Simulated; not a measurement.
# Te2Mo: a two-dimensional strain map, part 2 of 2

Aim: for Te2Mo, map the energy over biaxial and axial strain.

DFT LDA, scalar-relativistic, plane waves, PAW. Earlier steps stand in the parts before.

## (12) At p = -0.080, q = -0.040

The input, input.yaml:

```yaml
crystal:
  lattice:
    - [3.2754141889, 0.0, 0.0]
    - [-1.6377070944, 2.8365918955, 0.0]
    - [0.0, 0.0, 16.8230955072]
  atoms:
    - { symbol: Te, position: [0.3333333333, 0.6666666667, 0.89785545] }
    - { symbol: Te, position: [0.3333333333, 0.6666666667, 0.10214455] }
    - { symbol: Mo, position: [0.0, 0.0, 0.0] }
basis:
  ecutwfc: 420
kpoints:
  mp_grid: { grid: [12, 12, 2] }
hamiltonian:
  xc: lda
scf:
  occupations: { method: gaussian, width: 0.05 }
output:
  forces: true
  stress: true
  eigenvalues: true
  write_density: true
  write_potential: true
  elf: true
  volumetric_format: npy
```

Started as:

```
$ dft run input.yaml --threads 1 --pin off --max-ram 2560MiB --backend cpu --events-out ev --progress --plain --runs-dir out
```

What it wrote (excerpt; [...] marks lines left out):

```text
[...]
WARN: The output density's exchange-correlation potential varies sharply where the density is thin. Do not read a vacuum level from v_tot or v_xc, or from such a field of the output density. On a cell that repeats whose density bears no net charge and no dipole along the vacuum's axis use [...]
SCF converged after 8 iterations
Free energy (F): -18497.292718 eV
[...]
E sigma→0 (E₀):  -18497.292718 eV
Fermi energy:    3.810256 eV
[...]
--- Forces (eV/Å), atoms counted from 1 ---
  atom   1  Te     0.00000000     0.00000000    -2.85135521
  atom   2  Te     0.00000000     0.00000000     2.85135521
  atom   3  Mo    -0.00000000    -0.00000000     0.00000000
[...]
--- Stress (GPa, compression-positive) ---
        9.179872       0.000000       0.000000
        0.000000       9.179872       0.000000
        0.000000       0.000000      10.044468
  P = ⅓ Tr σ = 9.4681 GPa (94.681 kbar)
--- Band table (eV; the first three rows and the last of 38) ---
[...]
```

Run time: 25 s. Hardware: 1 thread of AMD EPYC (Zen 3), shared host; peak memory 0.45 GiB.

Density in a lattice plane of the grid's cell (edges 3.28 and 16.82 Å, at 0.667 of the third edge), which holds Te.

Values in e/Å³, 12 rows by 6 columns:
```
 0.47  3.39 11.17  3.46  0.48  0.24
 0.12  0.34  0.50  0.34  0.12  0.06
 0.00  0.01  0.01  0.01  0.00  0.00
 0.00  0.00  0.00  0.00  0.00  0.00
 0.00  0.00  0.00  0.00  0.00  0.00
 0.00  0.00  0.00  0.00  0.00  0.00
 0.00  0.00  0.00  0.00  0.00  0.00
 0.00  0.00  0.00  0.00  0.00  0.00
 0.00  0.01  0.01  0.01  0.00  0.00
 0.12  0.34  0.50  0.34  0.12  0.06
 0.47  3.39 11.17  3.46  0.48  0.24
 0.50  0.27  0.23  0.26  0.47  0.87
```
Columns run along the first of these edges and rows up along the second, over one cell in 6 and 12 even steps from the bottom left corner. Atoms in the plane (fractional): Te at (0.33, 0.90), Te at (0.33, 0.10).

ELF in the same plane.

Values, 12 rows by 6 columns:
```
0.53 0.26 0.01 0.26 0.52 0.32
0.57 0.76 0.72 0.76 0.56 0.10
0.04 0.28 0.44 0.28 0.04 0.01
0.00 0.00 0.00 0.00 0.00 0.00
0.00 0.00 0.00 0.00 0.00 0.00
0.00 0.00 0.00 0.00 0.00 0.00
0.00 0.00 0.00 0.00 0.00 0.00
0.00 0.00 0.00 0.00 0.00 0.00
0.04 0.28 0.44 0.28 0.04 0.01
0.57 0.76 0.72 0.76 0.56 0.10
0.53 0.26 0.01 0.26 0.52 0.32
0.23 0.22 0.23 0.22 0.22 0.37
```
Columns run along the first of these edges and rows up along the second, over one cell in 6 and 12 even steps from the bottom left corner. Atoms in the plane (fractional): Te at (0.33, 0.90), Te at (0.33, 0.10).

Both are smooth fields of the valence electrons: close to the nuclei they are not physical.

Outside the cores ELF peaks at 0.87 beside Te, off the lines to its neighbours, 1.5 Å from Te; 0.59 on the Te–Mo line, 1.2 Å from Te.

## (13) p = -0.080, q = 0.040

input.yaml, as its differences from that of step 12:

```diff
@@ -4,3 +4,3 @@
     - [-1.6377070944, 2.8365918955, 0.0]
-    - [0.0, 0.0, 16.8230955072]
+    - [0.0, 0.0, 18.2250201328]
   atoms:
@@ -21,5 +21 @@
   eigenvalues: true
-  write_density: true
-  write_potential: true
-  elf: true
-  volumetric_format: npy
```

Started as:

```
$ dft run input.yaml --threads 1 --pin off --max-ram 2560MiB --backend cpu --events-out ev --progress --plain --runs-dir out
```

What it wrote (excerpt; [...] marks lines left out):

```text
[...]
SCF converged after 7 iterations
Free energy (F): -18497.705609 eV
[...]
E sigma→0 (E₀):  -18497.705609 eV
Fermi energy:    3.307360 eV
[...]
--- Forces (eV/Å), atoms counted from 1 ---
  atom   1  Te     0.00000000     0.00000000    -0.19718544
  atom   2  Te     0.00000000     0.00000000     0.19718544
  atom   3  Mo    -0.00000000    -0.00000000     0.00000000
[...]
--- Stress (GPa, compression-positive) ---
        4.814692       0.000000       0.000000
        0.000000       4.814692       0.000000
        0.000000       0.000000       0.694604
  P = ⅓ Tr σ = 3.4413 GPa (34.413 kbar)
--- Band table (eV; the first three rows and the last of 38) ---
[...]
```

It took 21 s on 1 thread of AMD EPYC (Zen 3), shared host; peak memory 0.45 GiB.

## (14) p = -0.040, q = -0.080

input.yaml, as its differences from that of step 13:

```diff
@@ -2,5 +2,5 @@
   lattice:
-    - [3.2754141889, 0.0, 0.0]
-    - [-1.6377070944, 2.8365918955, 0.0]
-    - [0.0, 0.0, 18.2250201328]
+    - [3.4178235014, 0.0, 0.0]
+    - [-1.7089117507, 2.9599219779, 0.0]
+    - [0.0, 0.0, 16.1221331944]
   atoms:
@@ -21 +21,5 @@
   eigenvalues: true
+  write_density: true
+  write_potential: true
+  elf: true
+  volumetric_format: npy
```

Started as:

```
$ dft run input.yaml --threads 1 --pin off --max-ram 2560MiB --backend cpu --events-out ev --progress --plain --runs-dir out
```

What it wrote (excerpt; [...] marks lines left out):

```text
[...]
WARN: The output density's exchange-correlation potential varies sharply where the density is thin. Do not read a vacuum level from v_tot or v_xc, or from such a field of the output density. On a cell that repeats whose density bears no net charge and no dipole along the vacuum's axis use [...]
SCF converged after 7 iterations
Free energy (F): -18497.476396 eV
[...]
E sigma→0 (E₀):  -18497.476396 eV
Fermi energy:    2.977088 eV
[...]
--- Forces (eV/Å), atoms counted from 1 ---
  atom   1  Te    -0.00000000    -0.00000000    -3.07749407
  atom   2  Te     0.00000000    -0.00000000     3.07749407
  atom   3  Mo     0.00000000     0.00000000     0.00000000
[...]
--- Stress (GPa, compression-positive) ---
        5.319698      -0.000000       0.000000
        0.000000       5.319698       0.000000
        0.000000       0.000000       9.956483
  P = ⅓ Tr σ = 6.8653 GPa (68.653 kbar)
--- Band table (eV; the first three rows and the last of 38) ---
[...]
```

It took 27 s on 1 thread of AMD EPYC (Zen 3), shared host; peak memory 0.45 GiB.

Density in a lattice plane of the grid's cell (edges 3.42 and 16.12 Å, at 0.667 of the third edge), which holds Te.

Ten even steps from ' ' (0.00 e/Å³) to '@' (17.23 e/Å³):
```
            
  ::@@::    
            
            
            
            
            
            
            
            
            
            
            
            
            
            
            
  ::@@::    
            
            
```
Columns run along the first of these edges and rows up along the second, over one cell in 6 and 20 even steps from the bottom left corner. Atoms in the plane (fractional): Te at (0.33, 0.90), Te at (0.33, 0.10).

ELF in the same plane.

Ten even steps from ' ' (0.00) to '@' (0.87):
```
==++==++==..
++::==::++::
**##++####..
==@@@@@@==  
  ==**==    
            
            
            
            
            
            
            
            
            
  ==**==    
==@@@@@@==  
**##++####..
++::==::++::
==++==++==..
::::::::::--
```
Columns run along the first of these edges and rows up along the second, over one cell in 6 and 20 even steps from the bottom left corner. Atoms in the plane (fractional): Te at (0.33, 0.90), Te at (0.33, 0.10).

Both are smooth fields of the valence electrons: close to the nuclei they are not physical.

Outside the cores ELF peaks at 0.88 beside Te, off the lines to its neighbours, 1.5 Å from Te; 0.60 on the Te–Mo line, 1.2 Å from Te.

## (15) At p = -0.040, q = 0.000

input.yaml, as its differences from that of step 14:

```diff
@@ -4,3 +4,3 @@
     - [-1.7089117507, 2.9599219779, 0.0]
-    - [0.0, 0.0, 16.1221331944]
+    - [0.0, 0.0, 17.52405782]
   atoms:
@@ -21,5 +21 @@
   eigenvalues: true
-  write_density: true
-  write_potential: true
-  elf: true
-  volumetric_format: npy
```

Started as:

```
$ dft run input.yaml --threads 1 --pin off --max-ram 2560MiB --backend cpu --events-out ev --progress --plain --runs-dir out
```

What it wrote (excerpt; [...] marks lines left out):

```text
[...]
SCF converged after 8 iterations
Free energy (F): -18497.945739 eV
[...]
E sigma→0 (E₀):  -18497.945739 eV
Fermi energy:    2.767114 eV
[...]
--- Forces (eV/Å), atoms counted from 1 ---
  atom   1  Te     0.00000000    -0.00000000    -0.36727397
  atom   2  Te    -0.00000000    -0.00000000     0.36727397
  atom   3  Mo     0.00000000     0.00000000     0.00000000
[...]
--- Stress (GPa, compression-positive) ---
        1.457043       0.000000       0.000000
       -0.000000       1.457043       0.000000
        0.000000       0.000000       1.187833
  P = ⅓ Tr σ = 1.3673 GPa (13.673 kbar)
--- Band table (eV; the first three rows and the last of 38) ---
  k-point 0: bands = ["-58.2768", "-34.3075", "-34.3075", "-34.2919", "-34.2919", "-34.2298", "-34.2298", "-34.2164", "-34.2164", "-34.2082", "-34.1978", "-32.5725", "-32.3239", "-32.3239", "-11.0017", "-9.9897", "-3.1982", "0.1201", "0.4633", "0.4633", "1.3218", "1.3218", "1.4165", [...]
[...]
```

Wall time 21 s (1 thread of AMD EPYC (Zen 3), shared host); peak memory 0.45 GiB.

## (16) p = -0.040, q = 0.080

input.yaml, as its differences from that of step 15:

```diff
@@ -4,3 +4,3 @@
     - [-1.7089117507, 2.9599219779, 0.0]
-    - [0.0, 0.0, 17.52405782]
+    - [0.0, 0.0, 18.9259824456]
   atoms:
```

Started as:

```
$ dft run input.yaml --threads 1 --pin off --max-ram 2560MiB --backend cpu --events-out ev --progress --plain --runs-dir out
```

What it wrote (excerpt; [...] marks lines left out):

```text
Warning: RAYON_NUM_THREADS=1 ignored (pool sized by the plan → 1); use --threads N
[...]
[... 4 set-up lines as earlier in the session ...]
[...]
Crystal: 3 atoms, lattice volume = 191.465 Å³
Basis set: ecut = 420 eV, 3699 PW (Γ)
Bands: 28, of which v1, the nominal top of the filled ones, is band 23 counted from 1 (22 counted from 0)
[... 1 set-up line as earlier in the session ...]
Space group: P-6m2 (ITA 187), of the structure as read, at distance tolerance 5.8e-5 Å
k-points: 38 of 288 (time reversal used)
[...]
SCF iter   1: F=—  HF=-18497.781179 eV  |F-HF|=—  |Δ(HF+E_count)|=         —  Δρ=5.74e-3  dr2=5.46e-2  ethr=1.77e-3  ⟨swp⟩=9.5  Hψ=5482  notcnv=0
[...]
SCF iter   8: F=-18497.769749 eV  HF=-18497.769749 eV  |F-HF|=1.86e-8  |Δ(HF+E_count)|=   9.89e-8  Δρ=1.34e-6  dr2=1.32e-8  ethr=2.17e-10  ⟨swp⟩=7.1  Hψ=4491  notcnv=0
[...]
SCF converged after 8 iterations
Free energy (F): -18497.769749 eV
[...]
E sigma→0 (E₀):  -18497.769749 eV
Fermi energy:    2.287968 eV
[...]
--- Forces (eV/Å), atoms counted from 1 ---
  atom   1  Te     0.00000000    -0.00000000     1.46948258
  atom   2  Te     0.00000000    -0.00000000    -1.46948258
  atom   3  Mo     0.00000000     0.00000000     0.00000000
[...]
--- Stress (GPa, compression-positive) ---
       -0.778031       0.000000       0.000000
        0.000000      -0.778031       0.000000
        0.000000       0.000000      -4.754749
  P = ⅓ Tr σ = -2.1036 GPa (-21.036 kbar)
--- Band table (eV; the first three rows and the last of 38) ---
  k-point 0: bands = ["-58.7807", "-34.7301", "-34.7301", "-34.7247", "-34.7247", "-34.6619", "-34.6619", "-34.6551", "-34.6551", "-34.6492", "-34.6455", "-33.0437", "-32.7799", "-32.7799", "-11.1568", "-10.4638", "-3.3940", "-0.6603", "0.5672", "0.5672", "0.7514", "1.2938", "1.2938", [...]
[...]
```

It took 19 s on 1 thread of AMD EPYC (Zen 3), shared host; peak memory 0.47 GiB.

## (17) At p = 0.000, q = -0.040

input.yaml, as its differences from that of step 16:

```diff
@@ -2,5 +2,5 @@
   lattice:
-    - [3.4178235014, 0.0, 0.0]
-    - [-1.7089117507, 2.9599219779, 0.0]
-    - [0.0, 0.0, 18.9259824456]
+    - [3.560232814, 0.0, 0.0]
+    - [-1.780116407, 3.0832520603, 0.0]
+    - [0.0, 0.0, 16.8230955072]
   atoms:
```

Started as:

```
$ dft run input.yaml --threads 1 --pin off --max-ram 2560MiB --backend cpu --events-out ev --progress --plain --runs-dir out
```

What it wrote (excerpt; [...] marks lines left out):

```text
[...]
SCF converged after 7 iterations
Free energy (F): -18497.892772 eV
[...]
E sigma→0 (E₀):  -18497.892772 eV
Fermi energy:    2.121147 eV
[...]
--- Forces (eV/Å), atoms counted from 1 ---
  atom   1  Te     0.00000000    -0.00000000    -0.63092362
  atom   2  Te     0.00000000    -0.00000000     0.63092362
  atom   3  Mo     0.00000000     0.00000000     0.00000000
[...]
--- Stress (GPa, compression-positive) ---
       -0.963909       0.000000       0.000000
        0.000000      -0.963909       0.000000
        0.000000       0.000000       1.880891
  P = ⅓ Tr σ = -0.0156 GPa (-0.156 kbar)
--- Band table (eV; the first three rows and the last of 38) ---
  k-point 0: bands = ["-58.7610", "-34.6319", "-34.6319", "-34.6107", "-34.6107", "-34.5592", "-34.5592", "-34.5444", "-34.5444", "-34.5346", "-34.5190", "-32.9670", "-32.8550", "-32.8550", "-11.0291", "-9.8524", "-3.3022", "-0.2595", "-0.2595", "0.3205", "0.6445", "0.6445", "1.4956", [...]
[...]
```

Run time: 20 s. Hardware: 1 thread of AMD EPYC (Zen 3), shared host; peak memory 0.46 GiB.

## (18) At p = 0.000, q = 0.040

input.yaml, as its differences from that of step 17:

```diff
@@ -4,3 +4,3 @@
     - [-1.780116407, 3.0832520603, 0.0]
-    - [0.0, 0.0, 16.8230955072]
+    - [0.0, 0.0, 18.2250201328]
   atoms:
```

Started as:

```
$ dft run input.yaml --threads 1 --pin off --max-ram 2560MiB --backend cpu --events-out ev --progress --plain --runs-dir out
```

What it wrote (excerpt; [...] marks lines left out):

```text
[...]
SCF converged after 8 iterations
Free energy (F): -18497.780914 eV
[...]
E sigma→0 (E₀):  -18497.780914 eV
Fermi energy:    1.912229 eV
[...]
--- Forces (eV/Å), atoms counted from 1 ---
  atom   1  Te    -0.00000000    -0.00000000     1.28393400
  atom   2  Te     0.00000000    -0.00000000    -1.28393400
  atom   3  Mo     0.00000000     0.00000000     0.00000000
[...]
--- Stress (GPa, compression-positive) ---
       -2.852695       0.000000       0.000000
        0.000000      -2.852695       0.000000
        0.000000       0.000000      -3.828313
  P = ⅓ Tr σ = -3.1779 GPa (-31.779 kbar)
--- Band table (eV; the first three rows and the last of 38) ---
  k-point 0: bands = ["-59.2636", "-35.0449", "-35.0449", "-35.0373", "-35.0373", "-34.9839", "-34.9839", "-34.9757", "-34.9757", "-34.9642", "-34.9581", "-33.4533", "-33.3083", "-33.3083", "-11.1314", "-10.3371", "-3.4782", "-0.5002", "-0.1156", "-0.1156", "0.5877", "0.5877", "0.7976", [...]
[...]
```

Run time: 16 s. Hardware: 1 thread of AMD EPYC (Zen 3), shared host; peak memory 0.48 GiB.

## (19) The scan collected

Energy above the undisturbed cell in meV/atom; points alike by symmetry are filled in, and a dash was not computed:

```
 p \ q  -0.080  -0.040  0.000  0.040  0.080
-0.080   380.4   204.2  103.7   66.5   81.4
-0.040   142.9       –  -13.5      –   45.2
 0.000    63.8     4.2    0.0   41.4  119.9
 0.040       –       –      –      –      –
 0.080   225.6       –  283.2      –  478.4
```

Pressure in GPa:

```csv
p \ q,-0.080,-0.040,0.000,0.040,0.080
-0.080,13.6,9.5,6.1,3.4,1.3
-0.040,6.9,–,1.4,–,-2.1
0.000,2.2,0.0,-1.8,-3.2,-4.2
0.040,–,–,–,–,–
0.080,-3.0,–,-5.1,–,-6.2
```

Gap on the mesh in eV:

```
 p \ q  -0.080  -0.040  0.000  0.040  0.080
-0.080    1.31    1.27   0.98   0.71   0.45
-0.040    1.13       –   1.33      –   0.82
 0.000    0.73    0.96   1.04   1.11   0.96
 0.040       –       –      –      –      –
 0.080    0.00       –   0.56      –   0.74
```

Where the gap reads zero, the mesh chosen for the insulator is on the coarse side.

## (20) Outcome

What follows sums up all 2 parts.

| quantity | value |
| --- | --- |
| highest point | 478.4 meV/atom at (p, q) = (0.080, 0.080) |
| lowest point away from the origin | -13.5 meV/atom at (-0.040, 0.000) |

What this shows: Of the points run, the lowest is (-0.040, 0.000), 13.5 meV/atom below the undisturbed cell, which was taken as given and not relaxed at this level. At |p| = |q| = 0.080, points where p and q have the same sign cost 429.4 meV/atom on average, those of opposite sign 153.5: stretching in the plane is cheaper with a contraction along z. The gap on the mesh runs from 0.00 to 1.33 eV over the map. Spin-orbit coupling is left out, which matters for the bands of Te. The cell holds empty space of several Å, a single layer or slab in vacuum, so volume, pressure and the long edge depend on that space.
